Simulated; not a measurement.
# WS2: the equilibrium cell

Aim: relax the cell and atoms of WS2.

Program: the unnamed code. Level of theory: DFT HSE06, scalar-relativistic, plane waves, PAW. These are calculated values, not measurements.

**Measured values to compare with.**

From “Random anion distribution in MSxSe2−x (M = Mo, W) crystals and nanosheets”, 2018, pmc:9078701, for a bulk crystal of WS2: lattice constant a 3.1532 ± 0.0004 Å; lattice constant c 12.323 ± 0.005 Å.

The runs below are set against these values where they give the same quantity.

**1. The system as given**

The structure is hexagonal, space group P6_3/mmc (No. 194). The conventional cell has a = 3.184 Å, b = 3.184 Å, c = 12.978 Å, α = 90.00°, β = 90.00°, γ = 120.00°. Around W (site symmetry -6m2) lie 6 S at 2.41 Å. Around S (site symmetry 3m) lie 3 W at 2.41 Å.

Coordinates:

```xyz
6
Lattice="3.1842 0.0000 0.0000 -1.5921 2.7576 0.0000 0.0000 0.0000 12.9783" Properties=species:S:1:pos:R:3 pbc="T T T"
W     0.0000    1.8384    3.2446
W     1.5921    0.9192    9.7337
S     0.0000    1.8384    8.1738
S     1.5921    0.9192    1.6846
S     0.0000    1.8384   11.2936
S     1.5921    0.9192    4.8045
```

The structure comes from the Materials Project (structure only).

**2. A first look at the start**

Input file input.yaml:

```yaml
crystal:
  lattice:
    - [3.18422289, 0.0, 0.0]
    - [-1.59211145, 2.75761792, 0.0]
    - [0.0, 0.0, 12.97828236]
  atoms:
    - { symbol: W, position: [0.33333333, 0.66666667, 0.25] }
    - { symbol: W, position: [0.66666667, 0.33333333, 0.75] }
    - { symbol: S, position: [0.33333333, 0.66666667, 0.62980494] }
    - { symbol: S, position: [0.66666667, 0.33333333, 0.12980494] }
    - { symbol: S, position: [0.33333333, 0.66666667, 0.87019506] }
    - { symbol: S, position: [0.66666667, 0.33333333, 0.37019506] }
basis:
  ecutwfc: 420
kpoints:
  mp_grid: { grid: [6, 6, 2] }
hamiltonian:
  xc: hse06
scf:
  occupations: { method: gaussian, width: 0.1 }
output:
  forces: true
  stress: true
  eigenvalues: true
```

On the command line:

```console
> dft run input.yaml --threads 8 --pin off --max-ram 20480MiB --backend cpu --events-out ev --progress --plain --runs-dir out
```

What it wrote:

```text
Warning: output.stress: scf.convergence.dr2_threshold = 1e-7 eV (the SCF's general default) is looser than the 6e-10 eV advised for a printed stress (1e-10 eV for each atom of the cell: 6). What an SCF threshold leaves in a stress goes as its square root, and in the free energy as the threshold itself, and one threshold admits the most on a small cell: of the crystals measured, under no hybrid functional and no lock of the moments, on runs that ended without the residual-converged pass, on stresses that held no estimate of that error, the worst erred by over 100 MPa in a component at 1e-7 eV an atom and by under 5 at 1e-10. Set scf.convergence.dr2_threshold to 6e-10 eV or tighter. The threshold is an SCF's pass mark: one that does not reach it within its budget of iterations ends unconverged, or closes short of it on a stop that the run arms, and scf.convergence.dr2_threshold's page says what that costs each kind of run
Warning: output.stress: scf.exx.energy_threshold = 1e-6 eV is looser than the 6e-8 eV advised for a stress under a hybrid functional (1e-8 eV for each atom of the cell: 6). Every SCF of the exchange loop can meet its threshold on dr2 while the loop round them stops early: no threshold on dr2 bounds what that leaves in the stress. Set scf.exx.energy_threshold to 6e-8 eV or tighter. The threshold is the loop's pass mark: a loop that does not reach it within its budget of cycles ends unconverged, and scf.exx.energy_threshold's page has the law
Warning: RAYON_NUM_THREADS=8 ignored (pool sized by the plan → 8); use --threads N
Engine: dft, x86_64-unknown-linux-gnu
Pseudopotentials: kind: paw
Pseudopotential: W, paw, valence charge 14, recommended cutoff 420 eV (normal), W.paw
Pseudopotential: S, paw, valence charge 6, recommended cutoff 420 eV (normal), S.paw
Functional definition: HSE06
  parameter a = 0.25
  parameter omega = 0.11/bohr
  exchange = pbe_x - a*pbe_x_sr(omega) + a*exact_x_sr(omega)
  correlation = pbe_c
Crystal: 6 atoms, lattice volume = 113.961 Å³
Basis set: ecut = 420 eV, 2263 PW (Γ), exchange–correlation on 48×48×180 points (8 copies of the dense FFT grid, shifted against one another)
Bands: 32, of which v1, the nominal top of the filled ones, is band 26 counted from 1 (25 counted from 0)
Symmetry: 24 space group operations
Space group: P63/mmc (ITA 194), of the structure as read, at distance tolerance 4.8e-5 Å
k-points: 14 of 72
Non-local potential: W, projectors of the file, l = 0: 3, l = 1: 2, l = 2: 2, l = 3: 1
Non-local potential: S, projectors of the file, l = 0: 2, l = 1: 2, l = 2: 2
PAW form: soft (Blöchl's): semilocal exchange-correlation on the pseudo side does not see the compensation charge
PAW frozen core: W, regenerated for the run's functional, and the local potential with it (the file was generated under x = pbe(κ = 0.804, μ = 0.2195149727645171), c = pbe(β = 0.06672455060314922))
PAW frozen core: S, regenerated for the run's functional, and the local potential with it (the file was generated under x = pbe(κ = 0.804, μ = 0.2195149727645171), c = pbe(β = 0.06672455060314922))
PAW one-centre angular grid: W, 590 points (default); XC on 64 Gauss nodes
PAW one-centre angular grid: S, 110 points (default); XC on 64 Gauss nodes
Initial density: superposition of atomic densities (neutral atoms: chi_scale 0, normalization atom), corrected by the library's trained network
Initial wavefunctions: pseudopotential atomic-orbital guess
Functional: x = pbe(κ = 0.804, μ = 0.2195149727645171), c = pbe(β = 0.06672455060314922), warm-up for x = pbe(κ = 0.804, μ = 0.2195149727645171) + 0.25 (exact − pbe) at short range (hse, ω = 0.20786987370883472 Å⁻¹), c = pbe(β = 0.06672455060314922); HSE06 as pw.x's `hse` composes it (authors' and Libxc's form: `xc: wpbeh`)
SCF iter   1: F=—  HF=-24382.823911 eV  |F-HF|=—  |Δ(HF+E_count)|=         —  Δρ=5.53e-3  dr2=1.42e-2  ethr=1.77e-3  ⟨swp⟩=5.9  Hψ=1883  notcnv=0
preconditioner: auto → none  [insulator: Δε(μ)=1.202 eV  Ē_g=8.402 eV  σ=0.100 eV  W_gap=1.00  n_scr=26 (ndim 8)  ℏωp=20.9 eV  f_vac=0.046  D(μ)=0.00/eV (n_scr^D=0)]
SCF iter   2: F=—  HF=-24382.828570 eV  |F-HF|=—  |Δ(HF+E_count)|=   4.66e-3  Δρ=2.53e-3  dr2=2.32e-3  ethr=2.73e-5  ⟨swp⟩=3.7  Hψ=1165  notcnv=0  defer=1
SCF iter   3: F=—  HF=-24382.832939 eV  |F-HF|=—  |Δ(HF+E_count)|=   4.37e-3  Δρ=1.38e-3  dr2=5.11e-3  ethr=4.46e-6  ⟨swp⟩=4.2  Hψ=1091  notcnv=0
SCF iter   4: F=—  HF=-24382.832495 eV  |F-HF|=—  |Δ(HF+E_count)|=   4.44e-4  Δρ=7.28e-4  dr2=6.35e-4  ethr=4.46e-6  ⟨swp⟩=4.0  Hψ=1032  notcnv=0
iter 5 solved again at ethr=4.77e-8 eV; its pass at ethr=1.22e-6 eV (dr2=2.48e-5 eV) is discarded
SCF iter   5: F=-24382.832751 eV  HF=-24382.832730 eV  |F-HF|=2.10e-5  |Δ(HF+E_count)|=   2.35e-4  Δρ=1.85e-4  dr2=1.91e-5  ethr=4.77e-8  ⟨swp⟩=3.4  Hψ=1817  notcnv=0
eigensolver tolerance schedule: the retry pair's looser diagonalisation over-reported the residual by 0.30 of it (diagonalisation noise at 0.32 of the residual, at the tolerance the schedule requests for it); recorded, not acted on — ethr = c·dr2/N_el stays at c = 1.0e-1
SCF 1 stopped early in 5 iterations: F = -24382.832751 eV  dr2 = 1.91e-5
Initial density: handed on by an earlier stage of this run
Initial wavefunctions: those handed on with the density
Functional: x = pbe(κ = 0.804, μ = 0.2195149727645171) + 0.25 (exact − pbe) at short range (hse, ω = 0.20786987370883472 Å⁻¹), c = pbe(β = 0.06672455060314922); HSE06 as pw.x's `hse` composes it (authors' and Libxc's form: `xc: wpbeh`)
Exchange kernel: α = 0.2500, screened, ω = 0.2079 Å⁻¹, Wigner–Seitz truncation, v(0) = 1044.4856 eV·Å³, q-mesh 6×6×2, nearest image of the exchange supercell L = 19.11 Å, pair-density grid 15×15×60, without the augmentation charges, whose exchange is taken in its separable form by FFT convolution over the k-point mesh (sized by the pseudopotential files, 20×20×90 at the most), smooth part of the exact exchange by density-matrix convolution
Frozen-core exchange: fock
SCF iter   1: F=—  HF=-24386.919881 eV  |F-HF|=—  |Δ(HF+E_count)|=         —  Δρ=6.64e-3  dr2=8.71e-2  ethr=3.66e-7  ⟨swp⟩=7.6  Hψ=2409  notcnv=0
preconditioner: auto → none  [insulator: Δε(μ)=1.728 eV  Ē_g=9.827 eV  σ=0.100 eV  W_gap=1.00  n_scr=26 (ndim 8)  ℏωp=20.9 eV  f_vac=0.044  D(μ)=0.00/eV (n_scr^D=0)]
SCF iter   2: F=—  HF=-24386.916610 eV  |F-HF|=—  |Δ(HF+E_count)|=   3.27e-3  Δρ=5.23e-3  dr2=1.16e-1  ethr=3.66e-7  ⟨swp⟩=6.0  Hψ=1956  notcnv=0
SCF iter   3: F=—  HF=-24386.896247 eV  |F-HF|=—  |Δ(HF+E_count)|=   2.04e-2  Δρ=1.84e-3  dr2=5.24e-3  ethr=3.66e-7  ⟨swp⟩=5.9  Hψ=1840  notcnv=0
SCF iter   4: F=—  HF=-24386.908420 eV  |F-HF|=—  |Δ(HF+E_count)|=   1.22e-2  Δρ=1.24e-3  dr2=1.87e-3  ethr=3.66e-7  ⟨swp⟩=5.0  Hψ=1456  notcnv=0
SCF iter   5: F=—  HF=-24386.907926 eV  |F-HF|=—  |Δ(HF+E_count)|=   4.94e-4  Δρ=4.06e-4  dr2=1.20e-4  ethr=3.66e-7  ⟨swp⟩=4.1  Hψ=1242  notcnv=0
SCF iter   6: F=—  HF=-24386.908306 eV  |F-HF|=—  |Δ(HF+E_count)|=   3.81e-4  Δρ=1.56e-4  dr2=3.41e-5  ethr=1.60e-7  ⟨swp⟩=4.1  Hψ=1162  notcnv=0
SCF iter   7: F=-24386.908297 eV  HF=-24386.908297 eV  |F-HF|=7.13e-8  |Δ(HF+E_count)|=   9.30e-6  Δρ=1.61e-5  dr2=1.62e-6  ethr=6.28e-8  ⟨swp⟩=3.0  Hψ=1035  notcnv=0
SCF 2 stopped early in 7 iterations: F = -24386.908297 eV  dr2 = 1.62e-6
  Residual-converged pass: ⟨swp⟩=4.0  Hψ=1456  notcnv=0  max |occ|·‖R‖ = 6.3e-6 eV (tolerance 6.7e-6 eV)  dr2=1.60e-6  dr2_onsite=8.27e-9  max |Δocc| = 8.9e-39
hybrid outer 1: dexx = +1.598e-2 eV, tail = 1.84e-5 eV
Exchange kernel: α = 0.2500, screened, ω = 0.2079 Å⁻¹, Wigner–Seitz truncation, v(0) = 1044.4856 eV·Å³, q-mesh 6×6×2, nearest image of the exchange supercell L = 19.11 Å, pair-density grid 15×15×60, without the augmentation charges, whose exchange is taken in its separable form by FFT convolution over the k-point mesh (sized by the pseudopotential files, 20×20×90 at the most), smooth part of the exact exchange by density-matrix convolution
Frozen-core exchange: fock
SCF iter   1: F=—  HF=-24386.908268 eV  |F-HF|=—  |Δ(HF+E_count)|=         —  Δρ=4.91e-5  dr2=1.27e-6  ethr=1.77e-7  ⟨swp⟩=4.6  Hψ=1231  notcnv=0
preconditioner: auto → none  [insulator: Δε(μ)=1.726 eV  Ē_g=9.770 eV  σ=0.100 eV  W_gap=1.00  n_scr=26 (ndim 8)  ℏωp=20.9 eV  f_vac=0.045  D(μ)=0.00/eV (n_scr^D=0)]
SCF iter   2: F=—  HF=-24386.908268 eV  |F-HF|=—  |Δ(HF+E_count)|=   4.58e-7  Δρ=1.72e-5  dr2=1.88e-7  ethr=2.26e-9  ⟨swp⟩=3.4  Hψ=1079  notcnv=0
SCF iter   3: F=—  HF=-24386.908269 eV  |F-HF|=—  |Δ(HF+E_count)|=   8.50e-7  Δρ=5.73e-6  dr2=2.22e-8  ethr=2.17e-10  ⟨swp⟩=4.4  Hψ=1150  notcnv=0
SCF iter   4: F=—  HF=-24386.908269 eV  |F-HF|=—  |Δ(HF+E_count)|=   6.14e-9  Δρ=7.29e-7  dr2=6.40e-9  ethr=3.87e-11  ⟨swp⟩=3.0  Hψ=956  notcnv=0
SCF iter   5: F=—  HF=-24386.908269 eV  |F-HF|=—  |Δ(HF+E_count)|=   5.34e-8  Δρ=1.60e-6  dr2=3.88e-9  ethr=1.61e-12 (applied; sched 1.00e-12)  ⟨swp⟩=5.1  Hψ=1404  notcnv=0
SCF iter   6: F=-24386.908269 eV  HF=-24386.908269 eV  |F-HF|=3.89e-10  |Δ(HF+E_count)|=   3.47e-9  Δρ=6.46e-7  dr2=5.15e-10  ethr=1.26e-12 (applied; sched 1.00e-12)  ⟨swp⟩=4.3  Hψ=1120  notcnv=0
SCF 3 converged in 6 iterations: F = -24386.908269 eV  dr2 = 5.15e-10
  Residual-converged pass: ⟨swp⟩=2.0  Hψ=808  notcnv=0  max |occ|·‖R‖ = 7.2e-7 eV (tolerance 7.7e-7 eV)  dr2=5.15e-10  dr2_onsite=1.38e-11  max |Δocc| = 5.0e-42
hybrid outer 2: dexx = +1.388e-6 eV, tail = 8.82e-9 eV, Δε = 1.24e-3 eV (about 2.53e-5 eV left of the loop's levels), ΔF = 2.39e-3 eV/Å (tail 2.96e-4)
hybrid SCF converged: 2 outer / 13 inner (+5 warm-up), last move |dexx| = 1.39e-6 eV, tail = 8.82e-9 eV
Stability not checked: this state was not tested for a lower state beside it, because the functional holds exact exchange (a hybrid, or Hartree-Fock), whose exchange loop this test does not read (fock_operator; see scf.lower_state_search)
Free energy (F): -24386.908269 eV
Frozen-core exchange: fock
Harris-Foulkes:  -24386.908269 eV  (|F-HF|=3.89e-10)
Internal energy: -24386.908269 eV  (E = F + TS)
E sigma→0 (E₀):  -24386.908269 eV
Fermi energy:    11.021629 eV
--- Per-component energies (eV) ---
  E_band       = -518.299436
  E_kinetic    = 1327.142492
  E_local      = -3971.203528  (includes V_loc(G=0)·N_el)
  E_nonlocal   = 115.768085
  E_hartree    = 1596.356294
  E_xc         = -737.473221
  E_vxc        = -661.285129  (∫ρ·V_xc dr)
  E_exx        = -126.523806  (= α·E_x^exact, valence–valence)
  E_paw        = -19587.400429  (= ΣΔE_a)
  E_vpaw       = -268.386976  (= ΣTr[D̂ρ^β])
  E_aug_tail   = -0.000116  (compensation charges beyond the density's cutoff)
  E_ewald      = -2997.354970
  E_core_change = -6.219070  (= ΣΔE_core)
  E_smearing   = -0.000000  (= −TS)
  E_closure    = 0.000000  (closes the sum)
  Σ components = -24386.908269   (vs F -24386.908269, Δ=0.00e0)
--- Forces (eV/Å), atoms counted from 1 ---
  atom   1  W     -0.00000000     0.00000000     0.00000000
  atom   2  W      0.00000000    -0.00000000     0.00000000
  atom   3  S     -0.00000000     0.00000000     0.27167572
  atom   4  S      0.00000000    -0.00000000     0.27167572
  atom   5  S      0.00000000     0.00000000    -0.27167572
  atom   6  S      0.00000000    -0.00000000    -0.27167572
  max |Σ_I F_I| component: 1.39e-17 eV/Å
--- Stress (GPa, compression-positive) ---
       -3.051912      -0.000000       0.000000
        0.000000      -3.051912       0.000000
        0.000000       0.000000      -1.440818
  P = ⅓ Tr σ = -2.5149 GPa (-25.149 kbar)
--- Band table (eV; the first three rows and the last of 14) ---
  k-point 0: bands = ["-68.2068", "-68.2068", "-31.0950", "-31.0950", "-30.8974", "-30.8974", "-30.8973", "-30.8973", "-6.8956", "-6.7728", "-5.1256", "-4.8813", "2.0764", "2.7892", "6.2738", "6.2738", "6.2816", "6.2816", "6.3704", "7.7095", "7.7095", "7.7366", "7.7366", "8.1122", "9.1768", "10.1645", "13.2273", "13.2273", "13.2329", "13.2329", "13.3270", "13.3270"]
  k-point 1: bands = ["-68.2068", "-68.2068", "-31.0950", "-31.0950", "-30.8973", "-30.8973", "-30.8973", "-30.8973", "-6.8376", "-6.8376", "-5.0014", "-5.0014", "2.3996", "2.3996", "6.2777", "6.2777", "6.2777", "6.2777", "7.1165", "7.1165", "7.7230", "7.7230", "7.7230", "7.7230", "9.8317", "9.8317", "13.2264", "13.2264", "13.2264", "13.2264", "13.3824", "13.3824"]
  k-point 2: bands = ["-68.2013", "-68.2013", "-31.0759", "-31.0759", "-31.0041", "-31.0041", "-30.9221", "-30.9220", "-6.4096", "-6.2879", "-4.9395", "-4.7253", "2.6442", "3.3449", "5.1809", "5.2150", "5.6214", "6.2914", "6.7345", "6.7549", "7.0372", "7.0720", "7.6594", "8.3654", "9.0157", "9.3850", "12.4496", "12.9462", "13.0749", "13.0770", "13.0825", "13.3386"]
  k-point 13: bands = ["-68.1822", "-68.1822", "-31.1998", "-31.1998", "-31.1758", "-31.1758", "-31.0083", "-31.0083", "-4.1584", "-4.1584", "-4.0377", "-4.0377", "3.1191", "3.1191", "3.5247", "3.5247", "4.5452", "4.5452", "5.0513", "5.0513", "5.9515", "5.9515", "6.8183", "6.8183", "9.6069", "9.6069", "11.8908", "11.8908", "13.7349", "13.7349", "14.4667", "14.4667"]
```

Wall time 25 s (8 threads of Intel Xeon Platinum 8259CL at 2.50GHz (Skylake/Cascade Lake), shared host); peak memory 2.1 GiB.

Read-out: pressure -2.5 GPa, largest force 0.27 eV/Å, gap on this mesh 1.73 eV. The gap decides the next run's mesh: 12×12×2 points and a smearing of 0.02 eV.

(Part 1 of 3 ends here.)
